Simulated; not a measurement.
# YN: stress in a strained cell

YN is deformed so: equal xx and yy strain of -2 %. What stress and forces result, by LAPW, PAW and all-electron datasets made for the crystal?

Program: an electronic-structure code. Level of theory: DFT PBE, scalar-relativistic. These are calculated values, not measurements.

## Step 1: The system as given

The structure is cubic, space group Fm-3m (No. 225). Conventional cell: a = 4.877 Å, b = 4.877 Å, c = 4.877 Å, α = 90.00°, β = 90.00°, γ = 90.00°. Around Y (site symmetry m-3m) lie 6 N at 2.44 Å. N (site symmetry m-3m) is surrounded by 6 Y at 2.44 Å.

Structure file:

```cif
data_structure
_symmetry_space_group_name_H-M 'P 1'
_symmetry_Int_Tables_number 1
_cell_length_a 3.4486
_cell_length_b 3.4486
_cell_length_c 3.4486
_cell_angle_alpha 60.000
_cell_angle_beta 60.000
_cell_angle_gamma 60.000
_cell_volume 29.00
loop_
_atom_site_label
_atom_site_type_symbol
_atom_site_fract_x
_atom_site_fract_y
_atom_site_fract_z
_atom_site_occupancy
Y1 Y 0.00000 0.00000 0.00000 1
N1 N 0.50000 0.50000 0.50000 1
```

Atoms are numbered in the order of the input: Y1, N2.

## Step 2: After the deformation

Space group Fm-3m before, I4/mmm after.

## Step 3: All-electron LAPW

input.yaml reads:

```yaml
crystal:
  lattice:
    - [0.0, 2.38973, 2.4385]
    - [2.38973, 0.0, 2.4385]
    - [2.38973, 2.38973, 0.0]
  atoms:
    - { symbol: "Y", position: [0.0, 0.0, 0.0] }
    - { symbol: "N", position: [0.5, 0.5, 0.5] }
kpoints:
  mp_grid: { grid: [9, 9, 9] }
  band_path:
    path:
      - [0.0, 0.0, 0.0]
      - [0.0, 0.5, 0.5]
      - [0.25, 0.75, 0.5]
      - [0.0, 0.5, 0.0]
      - [0.0, 0.0, 0.0]
      - [0.5, 0.5, 0.0]
      - [0.37005, 0.62995, 0.0]
      - [-0.37005, 0.37005, 0.0]
      - [0.0, 0.0, 0.0]
    npoints: 5
scf:
  occupations: { method: fermi_dirac, width: 0.03 }
hamiltonian:
  xc: pbe
  pseudopotentials: { kind: all_electron, lapw: { basis_error: 0.0005 } }
output:
  forces: true
  stress: true
  eigenvalues: true
```

Started as:

```bash
dft run input.yaml --threads 1 --pin off --max-ram 3072MiB --backend cpu --events-out ev --progress --plain --runs-dir out
```

The program printed, cut to the lines that bear on the results:

```text
LAPW: plane waves up to 8.494 Å⁻¹, error target 5.0e-4 eV per atom; small_component_spin mean_spin; N in spheres of 1.112 Å, 7 of its electrons in bands, Dirac shells []; Y in spheres of 1.277 Å, 29 of its electrons in bands, Dirac shells []
[...]
Pseudopotentials: kind: all_electron
Pseudopotential: Y, LAPW, valence charge 29, Koelling and Harmon's equation, gaussian nucleus
Pseudopotential: N, LAPW, valence charge 7, Koelling and Harmon's equation, gaussian nucleus
Functional definition: PBE
[...]
Crystal: 2 atoms, lattice volume = 27.852 Å³
Basis set: ecut = 274.88218718307235 eV, 283 PW (Γ), exchange–correlation at level 2
Bands: 22, of which v1, the nominal top of the filled ones, is band 18 counted from 1 (17 counted from 0)
Symmetry: 16 space group operations
Space group: I4/mmm (ITA 139), of the structure as read, at distance tolerance 3.0e-5 Å
k-points: 75 of 729
[...]
SCF iter   1: F=—  HF=-93615.203662 eV  |F-HF|=—  |Δ(HF+E_count)|=         —  Δρ=1.14e-1  dr2=5.22e0  ethr=1.45e-2  ⟨swp⟩=2.0  Hψ=11014  notcnv=0
[...]
the basis was enlarged: its passes take 182.0 KiB over the memory plan, 1 of 1 planned eigensolver slots
[...]
SCF iter   9: F=-93612.800730 eV  HF=-93612.800730 eV  |F-HF|=7.28e-11  |Δ(HF+E_count)|=   4.94e-8  Δρ=7.82e-7  dr2=1.23e-10  ethr=4.85e-10  ⟨swp⟩=2.3  Hψ=4908  notcnv=0
[...]
NSCF: frozen V_eff on 41 k-points
SCF converged after 9 iterations
Free energy (F): -93612.800730 eV
[...]
E sigma→0 (E₀):  -93612.800632 eV
Entropy (-TS):   -0.000196 eV (-0.098 meV/atom)
Fermi energy:    14.489458 eV
[...]
--- Forces (eV/Å), atoms counted from 1 ---
  atom   1  Y      0.00000000     0.00000000     0.00000000
  atom   2  N      0.00000000     0.00000000     0.00000000
[...]
--- Stress (GPa, compression-positive) ---
       12.733959       0.000000       0.000000
        0.000000      12.733959       0.000000
        0.000000       0.000000       6.590351
  P = ⅓ Tr σ = 10.6861 GPa (106.861 kbar)
--- Band table (eV; the first three rows and the last of 75) ---
  k-point 0: bands = ["-360.2231", "-346.5277", "-264.2407", "-264.2338", "-264.2338", "-128.8526", "-128.8526", "-128.8475", "-128.8461", "-128.8390", "-26.1798", "-5.8010", "-5.7859", "-5.7859", "1.4075", "14.3457", "14.4455", "14.4455", "17.5021", "17.6909", "17.6909", "18.8972"]
[...]
```

Wall time 11 s (1 thread of Intel Xeon Platinum 8488C (Sapphire Rapids), shared host); peak memory 0.4 GiB.

This run gives: pressure 10.69 GPa; gap 0.05 eV, indirect from Γ to X.

## Step 4: Frozen-core PAW

input.yaml reads:

```yaml
crystal:
  lattice:
    - [0.0, 2.38973, 2.4385]
    - [2.38973, 0.0, 2.4385]
    - [2.38973, 2.38973, 0.0]
  atoms:
    - { symbol: "Y", position: [0.0, 0.0, 0.0] }
    - { symbol: "N", position: [0.5, 0.5, 0.5] }
kpoints:
  mp_grid: { grid: [9, 9, 9] }
scf:
  occupations: { method: fermi_dirac, width: 0.03 }
hamiltonian:
  xc: pbe
  pseudopotentials: { kind: paw }
output:
  forces: true
  stress: true
  eigenvalues: true
  efg: { contact_densities: true }
  write_density: true
  write_potential: true
  elf: true
  volumetric_format: npy
```

Started as:

```bash
dft run input.yaml --threads 1 --pin off --max-ram 3072MiB --backend cpu --events-out ev --progress --plain --runs-dir out
```

The program printed, cut to the lines that bear on the results:

```text
Y: output.efg is read without spin–orbit coupling, which moves field gradients at and beside such atoms by some per cent and up to a factor of two; PAW files take it under magnetization.noncollinear and magnetization.spin_orbit
[...]
Pseudopotentials: kind: paw
Pseudopotential: Y, paw, valence charge 11, recommended cutoff 420 eV (normal)
Pseudopotential: N, paw, valence charge 5, recommended cutoff 420 eV (normal)
Functional definition: PBE
[...]
Crystal: 2 atoms, lattice volume = 27.852 Å³
Basis set: ecut = 420 eV, 533 PW (Γ), exchange–correlation on 48×48×48 points (8 copies of the dense FFT grid, shifted against one another)
Bands: 12, of which v1, the nominal top of the filled ones, is band 8 counted from 1 (7 counted from 0)
Symmetry: 16 space group operations
Space group: I4/mmm (ITA 139), of the structure as read, at distance tolerance 3.0e-5 Å
k-points: 75 of 729
[...]
Fermi energy:    12.728056 eV
[...]
--- Forces (eV/Å), atoms counted from 1 ---
  atom   1  Y     -0.00000000     0.00000000    -0.00000000
  atom   2  N      0.00000000     0.00000000     0.00000000
[...]
--- Stress (GPa, compression-positive) ---
       12.713291       0.000000       0.000000
        0.000000      12.713291       0.000000
        0.000000       0.000000       6.566192
  P = ⅓ Tr σ = 10.6643 GPa (106.643 kbar)
--- PAW observables at the nuclei: V_zz in 10²¹ V/m², potentials from the cell's mean, atoms counted from 1 ---
  atom   1  Y  V_zz =    +3.150037   η = 0.0000   by run symmetry: allowed
            electrostatic potential = -5720.605686 V   contact ρ = 443892.538966 e/Å³
  atom   2  N  V_zz =    +0.628792   η = 0.0000   by run symmetry: allowed
            electrostatic potential = -521.610584 V   contact ρ = 1415.467690 e/Å³
--- Band table (eV; the first three rows and the last of 75) ---
  k-point 0: bands = ["-27.9414", "-7.5626", "-7.5473", "-7.5473", "-0.3567", "12.5831", "12.6828", "12.6828", "15.7419", "15.9305", "15.9305", "17.1310"]
[...]
```

Wall time 2.6 s (1 thread of Intel Xeon Platinum 8488C (Sapphire Rapids), shared host); peak memory 0.4 GiB.

This run gives: pressure 10.66 GPa; gap on the k mesh 0.12 eV (an odd mesh misses the zone boundary); Vzz Y1 3.15 (η = 0.00), N2 0.63 (η = 0.00) (10²¹ V/m²).

The fields are shown in the conventional cell of this run's space group, carried over from its grid by interpolation.

Density in a lattice plane of the grid's cell (edges 3.38 and 4.88 Å, at 0.000 of the third edge), which holds Y and N.

Ten even steps from ' ' (0.07 e/Å³) to '@' (3.63 e/Å³):
```
@@@@%%++::              ::++%%@@
%%%%**--..              ..--**%%
====::..                  ..::==
......                      ....
                                
....                          ..
::::....                  ....::
**++--::..              ..::--++
@@%%**--..              ..--**%%
@@@@##==..              ..==##@@
@@%%**--..              ..--**%%
**++--::..              ..::--++
::::....                  ....::
....                          ..
                                
......                      ....
====::..                  ..::==
%%%%**--..              ..--**%%
@@@@%%++::              ::++%%@@
%%@@@@**--..          ..--**@@@@
```
Columns run along the first of these edges and rows up along the second, over one cell in 16 and 20 even steps from the bottom left corner. Atoms in the plane (fractional): Y at (0.00, 0.00), N at (0.00, 0.50).

ELF in the same plane.

Ten even steps from ' ' (0.05) to '@' (0.84):
```
**%%@@@@##::          ::##@@@@%%
@@@@@@@@++..          ..++@@@@@@
@@@@%%++::              ::++%%@@
++==--..                  ..--==
..........              ........
++++++++==::..      ..::==++++++
@@@@@@%%##++::..  ..::++##%%@@@@
%%%%@@@@%%**--..  ..--**%%@@@@%%
--++%%@@@@##--..  ..--##@@@@%%++
  ::##@@@@##--..  ..--##@@@@##::
--++%%@@@@##--..  ..--##@@@@%%++
%%%%@@@@%%**--..  ..--**%%@@@@%%
@@@@@@%%##++::..  ..::++##%%@@@@
++++++++==::..      ..::==++++++
..........              ........
++==--..                  ..--==
@@@@%%++::              ::++%%@@
@@@@@@@@++..          ..++@@@@@@
**%%@@@@##::          ::##@@@@%%
--**@@@@%%--          --%%@@@@**
```
Columns run along the first of these edges and rows up along the second, over one cell in 16 and 20 even steps from the bottom left corner. Atoms in the plane (fractional): Y at (0.00, 0.00), N at (0.00, 0.50).

Both are smooth fields of the valence electrons: close to the nuclei they are not physical.

Maxima of ELF outside the ion cores: 0.83 in the shell around N, 0.7 Å from N.

## Step 5: Datasets made for this crystal

Edit input.yaml of step 4 so:

```diff
@@ -14,3 +14,3 @@
   xc: pbe
-  pseudopotentials: { kind: paw }
+  pseudopotentials: { kind: all_electron, datasets: crystal }
 output:
@@ -20,5 +20 @@
   efg: { contact_densities: true }
-  write_density: true
-  write_potential: true
-  elf: true
-  volumetric_format: npy
```

Started as:

```bash
dft run input.yaml --threads 1 --pin off --max-ram 3072MiB --backend cpu --events-out ev --progress --plain --runs-dir out
```

The program printed, cut to the lines that bear on the results:

```text
[...]
Y: output.efg is read without spin–orbit coupling, which moves field gradients at and beside such atoms by some per cent and up to a factor of two; PAW files take it under magnetization.noncollinear and magnetization.spin_orbit
[...]
Pseudopotentials: kind: all_electron
Pseudopotential: Y, paw, valence charge 11, recommended cutoff 280 eV (normal), Koelling and Harmon's equation, gaussian nucleus
Pseudopotential: N, paw, valence charge 5, recommended cutoff 280 eV (normal), Koelling and Harmon's equation, gaussian nucleus
Functional definition: PBE
[...]
Crystal: 2 atoms, lattice volume = 27.852 Å³
Basis set: ecut = 280 eV, 291 PW (Γ), exchange–correlation on 40×40×40 points (8 copies of the dense FFT grid, shifted against one another)
Bands: 12, of which v1, the nominal top of the filled ones, is band 8 counted from 1 (7 counted from 0)
Symmetry: 16 space group operations
[...]
--- Forces (eV/Å), atoms counted from 1 ---
  atom   1  Y     -0.00000000     0.00000000    -0.00000000
  atom   2  N      0.00000000     0.00000000    -0.00000000
[...]
--- Stress (GPa, compression-positive) ---
       12.735913       0.000000       0.000000
        0.000000      12.735913       0.000000
        0.000000       0.000000       6.590758
  P = ⅓ Tr σ = 10.6875 GPa (106.875 kbar)
--- PAW observables at the nuclei: V_zz in 10²¹ V/m², potentials from the cell's mean, atoms counted from 1 ---
  atom   1  Y  V_zz =    +3.086298   η = 0.0000   by run symmetry: allowed
            electrostatic potential = -5720.471206 V   contact ρ = 443961.443913 e/Å³
  atom   2  N  V_zz =    +0.625909   η = 0.0000   by run symmetry: allowed
            electrostatic potential = -521.663841 V   contact ρ = 1415.728630 e/Å³
--- Band table (eV; the first three rows and the last of 75) ---
  k-point 0: bands = ["-26.1798", "-5.8010", "-5.7860", "-5.7860", "1.4076", "14.3457", "14.4455", "14.4455", "17.5020", "17.6909"]
[...]
```

Run time: 5.9 s. Hardware: 1 thread of Intel Xeon Platinum 8488C (Sapphire Rapids), shared host; peak memory 0.43 GiB.

In short: pressure 10.69 GPa; gap on the k mesh 0.11 eV (an odd mesh misses the zone boundary); Vzz Y1 3.09 (η = 0.00), N2 0.63 (η = 0.00) (10²¹ V/m²).

## Step 6: Side by side

Stress (GPa, compression positive):

| method | xx | yy | zz | yz | xz | xy |
| --- | --- | --- | --- | --- | --- | --- |
| LAPW | 12.73 | 12.73 | 6.59 | 0.00 | 0.00 | 0.00 |
| PAW | 12.71 | 12.71 | 6.57 | 0.00 | 0.00 | 0.00 |
| crystal datasets | 12.74 | 12.74 | 6.59 | 0.00 | 0.00 | 0.00 |

```
          method  pressure (GPa)  gap on the k mesh (eV)  Vzz Y1 (10²¹ V/m²)  Vzz N2 (10²¹ V/m²)  SCF cycles, all passes
            LAPW           10.69                    0.11                   –                   –                       9
             PAW           10.66                    0.12                3.15                0.63                       6
crystal datasets           10.69                    0.11                3.09                0.63                       9
```

## Step 7: Summary of results

| quantity | value |
| --- | --- |
| pressure | LAPW 10.69, PAW 10.66, crystal datasets 10.69 GPa |
| largest shear or deviatoric stress (LAPW) | 4.10 GPa |

What this shows: The largest part of the stress beyond the pressure is 4.10 GPa in size, in the zz component; the atoms are carried along and not relaxed. No run of the undeformed cell stands beside it, so the pressure holds what the given cell had before the change. PAW: stress within 0.02 GPa of LAPW. Crystal datasets: stress within 0.01 GPa of LAPW.
